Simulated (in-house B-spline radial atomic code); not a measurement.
# Pu⁶²⁺: excited configurations

Wanted: excitation energies of Pu⁶²⁺ as differences of total energies (ΔSCF).

Program: in-house B-spline radial atomic code version 1. Level of theory: Dirac-Hartree-Fock, average of configuration, Fermi nucleus, basis-set limit. These are calculated values, not measurements, unless marked.

### 1 The atom as given

* element: plutonium (Z = 94)
* charge: +62
* electrons: 32
* configuration: [Ar] 3d10 4s2 4p2
* Hamiltonian: Dirac-Coulomb
* nucleus: Fermi, rms radius 5.895 fm

Outer shells as boxes (Hund's rule):

[Ar] 3d10 4s2 4p2
```
[Ar] core
3d [↑↓][↑↓][↑↓][↑↓][↑↓]
4s [↑↓]
4p [↑ ][↑ ][  ]
```

The boxes draw the filling by Hund's rule, which heavy ions in jj coupling don't follow; these runs average over all states of the configuration.

The run's settings:

```ini
Z = 94
electrons = 32.0
configuration = [Ar] 3d10 4s2 4p2
hamiltonian = dirac
method = hf
spin_polarised = False
nucleus = fermi
rms_radius = 5.8948
mass_number = 244
atomic_mass = 244.064204401
speed_of_light = 137.035999084
```

From the earlier run of the reference: total energy -26371.736710 hartree. Levels, eight at most:

```csv
orbital,occupation,energy (eV),<r> (bohr)
3s1/2,2,-9590.48,0.1398
3p1/2,2,-9223.79,0.1312
3p3/2,4,-8179.18,0.1485
3d3/2,4,-7628.53,0.1277
3d5/2,6,-7417.83,0.1328
4s1/2,2,-4664.28,0.2783
4p1/2,0.666667,-4511.63,0.2728
4p3/2,1.33333,-4154.56,0.2971
```

### 2 [Ne] 3s2 3p5 3d10 4s2 4p2 5s1

The run's settings:

```ini
Z = 94
electrons = 32.0
configuration = [Ne] 3s2 3p5 3d10 4s2 4p2 5s1
hamiltonian = dirac
method = hf
spin_polarised = False
nucleus = fermi
rms_radius = 5.8948
mass_number = 244
atomic_mass = 244.064204401
speed_of_light = 137.035999084
```

### 3 Run with [Ar] 3d10 4s1 4p2 4d1

The settings differ from step 2 so:

```diff
@@ -2,3 +2,3 @@
 electrons = 32.0
-configuration = [Ne] 3s2 3p5 3d10 4s2 4p2 5s1
+configuration = [Ar] 3d10 4s1 4p2 4d1
 hamiltonian = dirac
```

### 4 [Ar] 3d9 4s2 4p2 4f1

The settings differ from step 3 so:

```diff
@@ -2,3 +2,3 @@
 electrons = 32.0
-configuration = [Ar] 3d10 4s1 4p2 4d1
+configuration = [Ar] 3d9 4s2 4p2 4f1
 hamiltonian = dirac
```

### 5 [Ar] 3d10 4s1 4p2 7f1

The settings differ from step 4 so:

```diff
@@ -2,3 +2,3 @@
 electrons = 32.0
-configuration = [Ar] 3d9 4s2 4p2 4f1
+configuration = [Ar] 3d10 4s1 4p2 7f1
 hamiltonian = dirac
```

### 6 Configuration [Ne] 3s2 3p5 3d10 4s2 4p2 6s1

The settings differ from step 5 so:

```diff
@@ -2,3 +2,3 @@
 electrons = 32.0
-configuration = [Ar] 3d10 4s1 4p2 7f1
+configuration = [Ne] 3s2 3p5 3d10 4s2 4p2 6s1
 hamiltonian = dirac
```

How far above the reference does each configuration lie (order and size, in eV)?

**Answer**, as computed:

| net move | configuration | energy above the reference (eV) | with Breit, QED, recoil (eV) | largest <r> (bohr) |
| --- | --- | --- | --- | --- |
| 4s → 4d | [Ar] 3d10 4s1 4p2 4d1 | 786.17 | 779.84 | 0.297 |
| 4s → 7f | [Ar] 3d10 4s1 4p2 7f1 | 3521.77 | 3512.85 | 1.03 |
| 3d → 4f | [Ar] 3d9 4s2 4p2 4f1 | 3887.89 | 3879.95 | 0.296 |
| 3p → 5s | [Ne] 3s2 3p5 3d10 4s2 4p2 5s1 | 5740.42 | 5726.40 | 0.464 |
| 3p → 6s | [Ne] 3s2 3p5 3d10 4s2 4p2 6s1 | 6676.93 | 6661.01 | 0.698 |

Quantum defects of the promoted electron, δ = n − ζ/√(−2ε) with ζ = 63 and ε its orbital energy in hartree:

| promotion | δ |
| --- | --- |
| 4s → 7f | 0.124 |
| 3p → 5s | 0.595 |
| 3p → 6s | 0.591 |

What this shows: At the bottom stands 4s → 4d (786.17 eV), at the top 3p → 6s (6676.93 eV). Koopmans' estimate of the ionisation threshold is 4154.56 eV; 2 configurations exceed it by over 2 % and could autoionise. Of those tabulated, the defect is largest for 5s (0.59) and least for 7f (0.12). Two partly filled shells share a symmetry and can mix in the average, which may lower the energy, for: 3p → 5s; 3p → 6s. These are averages over configurations, without correlation, not spectroscopic levels.

Cost: 6 timed runs behind this took 0.45 to 0.62 s of wall time each (median 0.54 s), on one thread (processor not recorded).
